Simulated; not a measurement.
# Ge2H3 (doublet): wave-function methods side by side at distance Ge1–H3 = 1.683 Å, cc-pVDZ, part 2 of 2

Gaussian basis; cc-pVDZ, core rule «outside noble gas», up to 28 orbitals frozen. The steps go on from the part before.

## (9) CASSCF and MRCISD+Q, 3 electrons in 3 orbitals

The input, in.yaml:

```yaml
crystal:
  periodic: [false, false, false]
  atoms:
    - {symbol: Ge, position_ang: [0.000000, 0.012470, 1.180663]}
    - {symbol: Ge, position_ang: [0.000000, -0.035053, -1.223938]}
    - {symbol: H, position_ang: [0.000000, 1.323657, 2.235782]}
    - {symbol: H, position_ang: [0.000000, -1.255956, 2.068039]}
    - {symbol: H, position_ang: [0.000000, 1.559809, -1.185037]}
basis:
  gaussian: {orbitals: cc-pVDZ}
magnetization: {spin_polarized: false, initial_magnetization: 1}
correlation: {method: fic_mrcisd_q, electrons: outside_noble_gas, active_space: {window: {electrons: 3, orbitals: 3}}}
```

Started as:

```bash
$ dft run in.yaml --threads 1 --pin off --events-out ev --progress --plain --max-ram 2393MiB
```

Output:

```text
Functional definition: HF
  name "HF"
  cite "Fock, Z. Phys. 61, 126 (1930) doi:10.1007/BF01340294"
  parent pbe
  exchange = exact_x
  correlation = 0
786 factors; integrals over basis functions are off by at most 1.2e-3 eV
mean field evaluation 1: about -112990.6572 eV, gradient 9.3e0 eV
mean field evaluation 2: about -112990.6609 eV, gradient 9.3e0 eV
mean field evaluation 4: about -112991.2553 eV, gradient 1.1e0 eV
mean field evaluation 8: about -112991.2743 eV, gradient 9.0e-3 eV
mean field -112991.27433113 eV, -4152.3527434324 hartree, gradient 1.6e-6 eV, S^2 0.750000; 0 other end points of the search recorded, 0 dependent functions left out
reference -112991.27433113 eV, -4152.3527434324 hartree; 34, 33 occupied and 35, 36 virtual orbitals, 786 factors
state -112991.74483320 eV, -4152.3700340646 hartree
contracted CI cycle   1: correlation 0.00000000 eV, 0.0000000000 hartree, residual 1.52e1 eV
contracted CI cycle   2: correlation -4.56480754 eV, -0.1677535831 hartree, residual 2.47e0 eV
contracted CI cycle   3: correlation -4.70931608 eV, -0.1730641739 hartree, residual 7.09e-1 eV
contracted CI cycle   4: correlation -4.72109395 eV, -0.1734970026 hartree, residual 2.44e-1 eV
contracted CI cycle   5: correlation -4.72266225 eV, -0.1735546365 hartree, residual 1.03e-1 eV
contracted CI cycle   6: correlation -4.72294810 eV, -0.1735651414 hartree, residual 4.32e-2 eV
contracted CI cycle   7: correlation -4.72299734 eV, -0.1735669508 hartree, residual 1.81e-2 eV
contracted CI cycle   8: correlation -4.72300504 eV, -0.1735672338 hartree, residual 6.82e-3 eV
contracted CI cycle   9: correlation -4.72300614 eV, -0.1735672743 hartree, residual 2.52e-3 eV
contracted CI cycle  10: correlation -4.72300629 eV, -0.1735672796 hartree, residual 9.06e-4 eV
state -112991.74483320 eV, -4152.3700340646 hartree; corrected -112997.03104849 eV, -4152.5642988935 hartree
state -112991.63821654 eV, -4152.3661159745 hartree
contracted CI cycle   1: correlation 0.00000000 eV, 0.0000000000 hartree, residual 1.55e1 eV
contracted CI cycle   2: correlation -4.61947985 eV, -0.1697627533 hartree, residual 2.54e0 eV
contracted CI cycle   3: correlation -4.77682456 eV, -0.1755450648 hartree, residual 7.35e-1 eV
contracted CI cycle   4: correlation -4.79044766 eV, -0.1760457043 hartree, residual 2.23e-1 eV
contracted CI cycle   5: correlation -4.79177375 eV, -0.1760944372 hartree, residual 7.37e-2 eV
contracted CI cycle   6: correlation -4.79190691 eV, -0.1760993309 hartree, residual 2.43e-2 eV
contracted CI cycle   7: correlation -4.79192103 eV, -0.1760998497 hartree, residual 8.21e-3 eV
contracted CI cycle   8: correlation -4.79192256 eV, -0.1760999059 hartree, residual 2.74e-3 eV
contracted CI cycle   9: correlation -4.79192272 eV, -0.1760999120 hartree, residual 8.90e-4 eV
state -112991.63821654 eV, -4152.3661159745 hartree; corrected -112996.99327847 eV, -4152.5629108707 hartree
state -112991.74483320 eV, -4152.3700340646 hartree; corrected -112997.03104849 eV, -4152.5642988935 hartree
2 active orbitals were swapped for others, from the solution at -112991.63796716 eV, -4152.3661068102 hartree to that at -112991.74482817 eV, -4152.3700338797 hartree; typed "places" are swapped only where nearly empty or full, and so, without "given_window_search", are "orbital_numbers", "shells" and a window whose orbitals a file names under [Active]
Total energy: -112997.03104849 eV, -4152.5642988935 hartree
```

It took 10 s on 1 thread of AMD EPYC 9R14, shared host.

From the report: 5 determinants; active occupations 1.97, 1.00, 0.03.

## (10) CASSCF and NEVPT2, 3 electrons in 3 orbitals

Changes to in.yaml since step 9:

```diff
@@ -11,2 +11,2 @@
 magnetization: {spin_polarized: false, initial_magnetization: 1}
-correlation: {method: fic_mrcisd_q, electrons: outside_noble_gas, active_space: {window: {electrons: 3, orbitals: 3}}}
+correlation: {method: sc_nevpt2, electrons: outside_noble_gas, active_space: {window: {electrons: 3, orbitals: 3}}}
```

Launched as before.

Output:

```text
Functional definition: HF
  name "HF"
  cite "Fock, Z. Phys. 61, 126 (1930) doi:10.1007/BF01340294"
  parent pbe
  exchange = exact_x
  correlation = 0
786 factors; integrals over basis functions are off by at most 1.2e-3 eV
mean field evaluation 1: about -112990.6572 eV, gradient 9.3e0 eV
mean field evaluation 2: about -112990.6609 eV, gradient 9.3e0 eV
mean field evaluation 4: about -112991.2553 eV, gradient 1.1e0 eV
mean field evaluation 8: about -112991.2743 eV, gradient 9.0e-3 eV
mean field -112991.27433113 eV, -4152.3527434324 hartree, gradient 1.6e-6 eV, S^2 0.750000; 0 other end points of the search recorded, 0 dependent functions left out
reference -112991.27433113 eV, -4152.3527434324 hartree; 34, 33 occupied and 35, 36 virtual orbitals, 786 factors
state -112991.74483320 eV, -4152.3700340646 hartree
state -112991.74483320 eV, -4152.3700340646 hartree; corrected -112995.77897720 eV, -4152.5182861221 hartree
state -112991.63821654 eV, -4152.3661159745 hartree
state -112991.63821654 eV, -4152.3661159745 hartree; corrected -112995.76524440 eV, -4152.5177814511 hartree
state -112991.74483320 eV, -4152.3700340646 hartree; corrected -112995.77897720 eV, -4152.5182861221 hartree
2 active orbitals were swapped for others, from the solution at -112991.63796716 eV, -4152.3661068102 hartree to that at -112991.74482817 eV, -4152.3700338797 hartree; typed "places" are swapped only where nearly empty or full, and so, without "given_window_search", are "orbital_numbers", "shells" and a window whose orbitals a file names under [Active]
Total energy: -112995.77897720 eV, -4152.5182861221 hartree
```

It took 10 s on 1 thread of AMD EPYC 9R14, shared host.

From the report: 5 determinants; active occupations 1.97, 1.00, 0.03.

## (11) Misses and costs

The yardstick is UCCSDT(Q), where the cluster series has nearly closed. Rows without a time come out of other runs: HF, MP2 and CCSD of CCSD(T), CCSDT of CCSDT(Q), CASSCF and MRCISD of the multireference runs. The times of RCCSD(T), UCCSD(T) include forces.

Differences are taken before rounding.

```tsv
method	energy from the lowest RHF (meV)	from UCCSDT(Q) (meV)	time
RHF	0.0	+5814.6	
UHF	-67.8	+5746.8	
RMP2	-4508.4	+1306.2	
UMP2	-4496.9	+1317.7	
CISD	-5097.7	+716.9	3 s
RCCSD	-5586.5	+228.1	
UCCSD	-5590.4	+224.2	
RCCSD(T)	-5764.7	+49.9	11 s
UCCSD(T)	-5766.1	+48.5	14 s
BCCD(T)	-5765.8	+48.8	6.5 s
RCCSDT	-5802.7	+11.8	
UCCSDT	-5804.7	+9.9	
RCCSDT(Q)	-5812.5	+2.1	29 s
UCCSDT(Q)	-5814.6	0	30 s
CASSCF pair	-470.5	+5344.1	
NEVPT2 pair	-4504.6	+1309.9	10 s
MRCISD pair	-5193.5	+621.1	
MRCISD+Q pair	-5756.7	+57.9	10 s
```

Among the levels timed on like hardware and quicker than the yardstick, those that no quicker one beats, quickest first: CISD (3 s, +716.9 meV); BCCD(T) (6.5 s, +48.8 meV); UCCSD(T) (14 s, +48.5 meV); RCCSDT(Q) (29 s, +2.1 meV).

## (12) Outcome

The summary covers parts 1 to 2.

```
                         quantity                      value
   UCCSDT(Q) below the RHF energy                 -5.8146 eV
              RMP2 from UCCSDT(Q)                +1306.2 meV
              UMP2 from UCCSDT(Q)                +1317.7 meV
             RCCSD from UCCSDT(Q)                 +228.1 meV
          RCCSD(T) from UCCSDT(Q)                  +49.9 meV
          UCCSD(T) from UCCSDT(Q)                  +48.5 meV
         RCCSDT(Q) from UCCSDT(Q)                   +2.1 meV
       NEVPT2 pair from UCCSDT(Q)                +1309.9 meV
     MRCISD+Q pair from UCCSDT(Q)                  +57.9 meV
levels within 1 kcal/mol (43 meV)  RCCSDT, UCCSDT, RCCSDT(Q)
                    T1 diagnostic                      0.018
```

RCCSD(T) lands +49.9 meV from the yardstick (0.9 % of the correlation energy). Of the multireference levels listed MRCISD+Q pair comes nearest in total energy (+57.9 meV), which doesn't show that its space is the better one. These misses are within one basis, not against nature; the frozen cores of restricted and unrestricted runs differ, which can shift their rows.

For cost: RCCSDT(Q) gets within 2.1 meV in 29 s, where UCCSDT(Q) took 30 s; the quickest level in the cost chart, CISD, takes 3 s and misses by 716.9 meV.
